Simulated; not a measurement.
# PtS2(100) (P-3m1 bulk, slab 9 Å thick) with one adsorbed Ag per surface cell: relaxation and tunnelling images

Aim: relax PtS2(100) (P-3m1 bulk, slab 9 Å thick) with one adsorbed Ag per surface cell, then simulate its STM images at several biases, and see how charge moves on adsorption.

The COD entry's cell or inner coordinates are ideal or old and differ from later refinements, so a difference from it is no clean test against experiment.

Method: DFT PBE, scalar-relativistic, plane waves, PAW.

## Step 1: The structure to begin with

The structure is monoclinic, space group Pm (No. 6). The conventional cell has a = 5.039 Å, b = 3.543 Å, c = 30.683 Å, α = 90.00°, β = 90.00°, γ = 90.00°. Around S (site symmetry m) lie 2 Pt at 2.40 Å. Around Pt (site symmetry m) lie 5 S at 2.40 Å. Around S (site symmetry m) lie 3 Pt at 2.40 Å. Around Pt (site symmetry m) lie 6 S at 2.40 Å. Only part of the 10 independent sites is listed.

Structure file:

```cif
data_structure
_symmetry_space_group_name_H-M 'Pm'
_symmetry_Int_Tables_number 6
_cell_length_a 5.0388
_cell_length_b 3.5432
_cell_length_c 30.6827
_cell_angle_alpha 90.000
_cell_angle_beta 90.000
_cell_angle_gamma 90.000
_cell_volume 547.79
loop_
_atom_site_label
_atom_site_type_symbol
_atom_site_symmetry_multiplicity
_atom_site_Wyckoff_symbol
_atom_site_fract_x
_atom_site_fract_y
_atom_site_fract_z
_atom_site_occupancy
S1 S 1 a 0.25000 0.00000 0.32592 1
Pt1 Pt 1 b 0.00000 0.50000 0.35925 1
S2 S 1 a 0.75000 0.00000 0.39259 1
S3 S 1 b 0.25000 0.50000 0.42592 1
Pt2 Pt 1 a 0.00000 0.00000 0.45926 1
S4 S 1 b 0.75000 0.50000 0.49260 1
S5 S 1 a 0.25000 0.00000 0.52593 1
Pt3 Pt 1 b 0.00000 0.50000 0.55927 1
S6 S 1 a 0.75000 0.00000 0.59260 1
Ag1 Ag 1 a 0.75000 0.00000 0.67408 1
```

Slab cut from the bulk at the bulk's listed lattice constants, lower half held.

## Step 2: Relaxing the atoms

Input file input.yaml:

```yaml
crystal:
  lattice:
    - [3.54319948, 0.0, 0.0]
    - [0.0, 5.0388, 0.0]
    - [0.0, 0.0, 30.6826688833]
  atoms:
    - { symbol: S, position: [0.0, 0.25, 0.3259168894] }
    - { symbol: Pt, position: [0.5, 0.0, 0.3592527706] }
    - { symbol: S, position: [0.0, 0.75, 0.3925886434] }
    - { symbol: S, position: [0.5, 0.25, 0.4259245161] }
    - { symbol: Pt, position: [0.0, 0.0, 0.4592603888] }
    - { symbol: S, position: [0.5, 0.75, 0.4925962616] }
    - { symbol: S, position: [0.0, 0.25, 0.5259321343] }
    - { symbol: Pt, position: [0.5, 0.0, 0.559268007] }
    - { symbol: S, position: [0.0, 0.75, 0.5926038883] }
    - { symbol: Ag, position: [0.0, 0.75, 0.6740831106], spin: 1.0 }
basis:
  ecutwfc: 420.0
  fft_grid_basis: typed
kpoints:
  mp_grid: { grid: [7, 5, 1] }
hamiltonian:
  xc: pbe
  pseudopotentials: { kind: paw }
scf:
  occupations: { method: gaussian, width: 0.05 }
output:
  forces: true
  eigenvalues: true
  populations: true
efield:
  axis: 3
  dipole_correction: true
  ramp_width: 0.04
magnetization:
  spin_polarized: true
relax:
  adjacent_minimum: "off"
  f_tol: 0.04
  max_steps: 40
  constraints: [{ sites: [0, 1, 2, 3] }]
```

The run is started by

```sh
dft run input.yaml --threads 4 --pin off --max-ram 8847MiB --backend cpu --events-out ev --progress --plain --runs-dir out
```

The program printed:

```text
Warning: RAYON_NUM_THREADS=4 ignored (pool sized by the plan → 4); use --threads N
Engine: dft, aarch64-unknown-linux-gnu
Pseudopotentials: kind: paw
Pseudopotential: S, paw, valence charge 6, recommended cutoff 420 eV (normal), S.paw
Pseudopotential: Pt, paw, valence charge 18, recommended cutoff 420 eV (normal), Pt.paw
Pseudopotential: Ag, paw, valence charge 19, recommended cutoff 420 eV (normal), Ag.paw
Functional definition: PBE
  parameter kappa = 0.804
  parameter beta = 0.06672455060314922
  exchange = pbe_x(kappa = kappa, mu = beta*pi^2/3)
  correlation = pbe_c(beta = beta)
Crystal: 10 atoms, lattice volume = 547.792 Å³
Basis set: ecut = 420 eV, 10689 PW (Γ), exchange–correlation on 48×72×432 points (8 copies of the dense FFT grid, shifted against one another)
Bands: 66, of which v1, the nominal top of the filled ones, is band 55 counted from 1 (54 counted from 0)
Symmetry: 2 space group operations
k-points: 12 of 35 (time reversal used)
Non-local potential: S, projectors of the file, l = 0: 2, l = 1: 2, l = 2: 2
Non-local potential: Pt, projectors of the file, l = 0: 3, l = 1: 2, l = 2: 2, l = 3: 1
Non-local potential: Ag, projectors of the file, l = 0: 3, l = 1: 2, l = 2: 2, l = 3: 1
PAW form: soft (Blöchl's): semilocal exchange-correlation on the pseudo side does not see the compensation charge
PAW one-centre angular grid: S, 110 points (default); XC on 64 Gauss nodes
PAW one-centre angular grid: Pt, 590 points (default); XC on 64 Gauss nodes
PAW one-centre angular grid: Ag, 590 points (default); XC on 64 Gauss nodes
Initial density: superposition of atomic densities (neutral atoms: chi_scale 0, normalization atom)
Starting moments: Σ|m| = 1 μB on 1 of 10 sites
Initial wavefunctions: pseudopotential atomic-orbital guess
Functional: x = pbe(κ = 0.804, μ = 0.2195149727645171), c = pbe(β = 0.06672455060314922)
SCF iter   1: F=—  HF=-50575.766252 eV  |F-HF|=—  |Δ(HF+E_count)|=         —  Δρ=3.06e-2 (↑3.06e-2 ↓2.87e-2)  dr2=2.59e1  dr2_m=6.94e-1  M=0.112 μB ∫|m|=0.154 μB  β_m=0.30  ethr=3.10e-3  p=-0.000 e·Å  D=-1.78e-7 V/Å  ΔV_dip=0.00 eV  dr2_dipole=3.96e0  V_vac-E_F(+/−)=4.83/4.83 eV  ⟨swp⟩=8.1  Hψ=6710  notcnv=0  defer=5
efield: sawtooth ramp at fractional position 0.9800 (placed from the atoms, in the widest stretch of the axis that holds none; the zero of the levels goes with the place), width 0.0400; the density the first Hamiltonian is built on has a dipole p = -0.000 e·Å; the dipole correction subtracts the counter field D = -1.78e-7 V/Å, which shifts the + side's vacuum level by +0.00 eV against the − side's; the planar-averaged density in the ramp window peaks in size at 7.0e-7 e/Å³
preconditioner: auto → LDOS  [metal: Δε(μ)=0.011 eV  Ē_g=7.918 eV  σ=0.050 eV  W_gap=0.12  n_scr=76 (ndim 8)  ℏωp=13.9 eV  f_vac=0.587  D(μ)=8.65/eV (n_scr^D=38)]
spin=Collinear: LDOS preconditioning applied to the charge; magnetization (m = ρ↑ − ρ↓) channel mixes plain (no charge-response kernel on spin).
SCF iter   2: F=—  HF=-50572.937924 eV  |F-HF|=—  |Δ(HF+E_count)|=    2.83e0  Δρ=1.88e-2 (↑1.88e-2 ↓1.81e-2)  dr2=9.79e0  dr2_m=3.64e-1  M=0.133 μB ∫|m|=0.152 μB  β_m=0.30  ethr=3.10e-3  p=0.056 e·Å  D=1.85e-2 V/Å  ΔV_dip=-0.57 eV  dr2_dipole=2.27e0  V_vac-E_F(+/−)=4.65/5.22 eV  ⟨swp⟩=2.6  Hψ=2658  notcnv=0  defer=116  κ⁻¹=1.0e0(r=1)
SCF iter   3: F=—  HF=-50571.835273 eV  |F-HF|=—  |Δ(HF+E_count)|=    1.10e0  Δρ=9.83e-3 (↑9.83e-3 ↓9.83e-3)  dr2=1.96e0  dr2_m=1.92e-1  M=0.088 μB ∫|m|=0.105 μB  β_m=0.30  ethr=3.10e-3  p=0.148 e·Å  D=4.89e-2 V/Å  ΔV_dip=-1.50 eV  dr2_dipole=4.08e-2  V_vac-E_F(+/−)=4.27/5.76 eV  ⟨swp⟩=2.1  Hψ=2410  notcnv=0  defer=116  κ⁻¹=4.8e-2(r=2)
SCF iter   4: F=—  HF=-50571.793286 eV  |F-HF|=—  |Δ(HF+E_count)|=   4.20e-2  Δρ=7.36e-3 (↑7.36e-3 ↓7.20e-3)  dr2=1.33e0  dr2_m=1.01e-1  M=0.077 μB ∫|m|=0.090 μB  β_m=0.30  ethr=1.80e-3  p=0.160 e·Å  D=5.30e-2 V/Å  ΔV_dip=-1.63 eV  dr2_dipole=4.43e-2  V_vac-E_F(+/−)=4.19/5.82 eV  ⟨swp⟩=1.9  Hψ=1862  notcnv=0  defer=114  κ⁻¹=7.3e-3(r=3)
[... 35 lines left out ...]
relax step  10: F+E_penalty+E_count = -50572.14520602 eV  Δ(F+E_penalty+E_count) = -7.751e-2 eV  max|allowed force component| = 3.498e-1 eV/Å  Δτ_max = 0.1952 Å  (9 SCF iters, dr2 threshold 8.22e-5 eV, accepted)
relax step  15: F+E_penalty+E_count = -50572.74785559 eV  Δ(F+E_penalty+E_count) = -1.337e-1 eV  max|allowed force component| = 3.213e-1 eV/Å  Δτ_max = 0.1952 Å  (10 SCF iters, dr2 threshold 1.00e-4 eV, accepted)
relax step  20: F+E_penalty+E_count = -50573.03538506 eV  Δ(F+E_penalty+E_count) = -1.891e-2 eV  max|allowed force component| = 1.534e-1 eV/Å  Δτ_max = 0.1982 Å  (12 SCF iters, accepted)
relax step  22: F+E_penalty+E_count = -50573.04227500 eV  Δ(F+E_penalty+E_count) = -1.047e-3 eV  max|allowed force component| = 1.931e-2 eV/Å  Δτ_max = 0.0273 Å  (11 SCF iters, accepted)
SCF converged after 11 iterations
Magnetization: 0.1826 μB (54.5913 up, 54.4087 down)
Absolute magnetization: 0.2285 μB (∫|ρ↑−ρ↓|, with the PAW one-centre terms)
Spin contamination: 0.0153 ħ² per cell (⟨S²⟩ above its minimum at these occupations)
Per-site moments (μB) at R_I (Å): [(0.08425716944297594, 0.9909962638018576), (0.023620740040896235, 0.9909961965291664), (-0.0005358157600091551, 0.9909962185378157), (-0.005941030209858244, 0.9864767779731193), (0.00459374294563404, 0.9864767779731193), (0.007004997471457298, 0.9868692315229551), (0.00553488892627518, 0.9803624399335059), (0.00937884873211576, 0.9803624399335059), (0.0027260040986980764, 0.981557156665559), (0.001864422357176918, 1.0130940892337212)]
Free energy (F): -50573.042275 eV
Harris-Foulkes:  -50573.042275 eV  (|F-HF|=4.24e-9)
Internal energy: -50573.036094 eV  (E = F + TS)
E sigma→0 (E₀):  -50573.039184 eV
Entropy (-TS):   -0.006181 eV (-0.618 meV/atom)
Fermi energy:    0.241213 eV
Dipole field:    D = 0.048168 V/Å  (p = 0.145820 e·Å, saw-weighted, corrected)
Work function:   Φ+ = 4.6031 eV   Φ− = 6.0810 eV
Levels:          The Fermi level and band energies are counted from a zero that moves with the ramp; work functions are not
--- Per-component energies (eV) ---
  E_band       = -2422.354615
  E_kinetic    = 3069.386183
  E_local      = -144207.531999  (includes V_loc(G=0)·N_el)
  E_nonlocal   = 849.696968
  E_hartree    = 70415.694533
  E_xc         = -1546.455897
  E_vxc        = -1659.383988  (∫ρ·V_xc dr)
  E_paw        = -35865.712501  (= ΣΔE_a)
  E_vpaw       = -1307.738548  (= ΣTr[D̂ρ^β])
  E_aug_tail   = 0.000900  (compensation charges beyond the density's cutoff)
  E_efield     = 0.003512  (sawtooth field / dipole correction)
  E_vefield    = 1.826676  (∫n·V_field dr)
  E_ewald      = 56711.882207
  E_smearing   = -0.006181  (= −TS)
  E_closure    = -0.000000  (closes the sum)
  Σ components = -50573.042275   (vs F -50573.042275, Δ=0.00e0)
--- Forces (eV/Å), atoms counted from 1 ---
  atom   1  S      0.00000000    -1.11144855     0.51411399
  atom   2  Pt     0.00000000     1.28529172     0.13058989
  atom   3  S      0.00000000     0.20205428    -0.48038210
  atom   4  S      0.00000000    -0.38287030    -0.15465905
  atom   5  Pt     0.00000000    -0.00038866     0.00200663
  atom   6  S      0.00000000     0.01541368     0.00374327
  atom   7  S      0.00000000    -0.00197094     0.00733801
  atom   8  Pt     0.00000000    -0.01273097    -0.01562618
  atom   9  S      0.00000000     0.01519561     0.01217827
  atom  10  Ag     0.00000000    -0.00854315    -0.01931086
  max |Σ_I F_I| component: 8.14e-6 eV/Å
--- Band table (eV; the first three rows and the last of 24) ---
[... 4 lines left out ...]
--- Relaxed structure (22 steps of the walk, 22 accepted, 0 SCFs on fresh bases) ---
  F+E_penalty+E_count = -50573.04227500 eV   max|allowed force component| = 1.931e-2 eV/Å
  atoms:
    - { symbol: S, position: [0.0, 0.25, 0.3259168894000001] }
    - { symbol: Pt, position: [0.5, 0.0, 0.3592527706] }
    - { symbol: S, position: [0.0, 0.75, 0.3925886434] }
    - { symbol: S, position: [0.5, 0.25, 0.4259245161] }
    - { symbol: Pt, position: [0.0, 0.007542670985000196, 0.4599195946052631] }
    - { symbol: S, position: [0.5, 0.7604831300310821, 0.49308195424704776] }
    - { symbol: S, position: [0.0, 0.25266005444976275, 0.5273014227527415] }
    - { symbol: Pt, position: [0.5, 0.03342502100153055, 0.5643114760124245] }
    - { symbol: S, position: [0.0, 0.8784518390922674, 0.6093993122433559] }
    - { symbol: Ag, position: [0.0, 1.3931727778274114, 0.6168843787661052] }
--- Löwdin populations: 10 sites ---
  site symbol       q [e]    m [muB]
     0      S      6.3090     0.1350
     1     Pt     17.3517     0.0189
     2      S      6.2281    -0.0038
     3      S      6.0813    -0.0099
     4     Pt     17.3365     0.0047
     5      S      6.2232     0.0119
     6      S      6.2397     0.0097
     7     Pt     17.5157     0.0103
     8      S      6.4273     0.0043
     9     Ag     18.5119     0.0021
  spilling = 0.007114 (of n_electrons = 109.000000)
```

Run time: 25 min. Hardware: 4 threads of Arm Neoverse N1, shared host; peak memory 1.5 GiB.

The steps of the relaxation:

| step | energy from step 1 (eV/cell) | largest force component (eV/Å) |
| --- | --- | --- |
| 1 | 0.0000 | 0.6192 |
| 2 | -0.1249 | 0.2551 |
| 3 | -0.1655 | 0.1473 |
| 4 | -0.1937 | 0.1545 |
| 5 | -0.2203 | 0.1227 |
| 6 | -0.2468 | 0.1131 |
| 7 | -0.2767 | 0.1649 |
| 8 | -0.3162 | 0.2260 |
| 9 | -0.3730 | 0.2867 |
| 10 | -0.4505 | 0.3498 |
| 11 | -0.5493 | 0.4139 |
| 12 | -0.6641 | 0.4071 |
| 13 | -0.7862 | 0.4368 |
| 14 | -0.9195 | 0.4483 |
| 15 | -1.0532 | 0.3213 |
| 16 | -1.1501 | 0.3023 |
| 17 | -1.2263 | 0.2160 |
| 18 | -1.2770 | 0.2019 |
| 19 | -1.3218 | 0.0782 |
| 20 | -1.3407 | 0.1534 |
| 21 | -1.3465 | 0.0670 |
| 22 | -1.3476 | 0.0193 |

Step 1 is the start.

The cell repeats along c, and a dipole correction in the vacuum removes the field between the copies.

Atoms 1, 2, 3, 4, counted from 1, stay fixed.

From the log: work function 4.60 eV (top face), 6.08 eV (bottom face); dipole along +c 0.146 e·Å per cell.

[end of part 1 of 4]
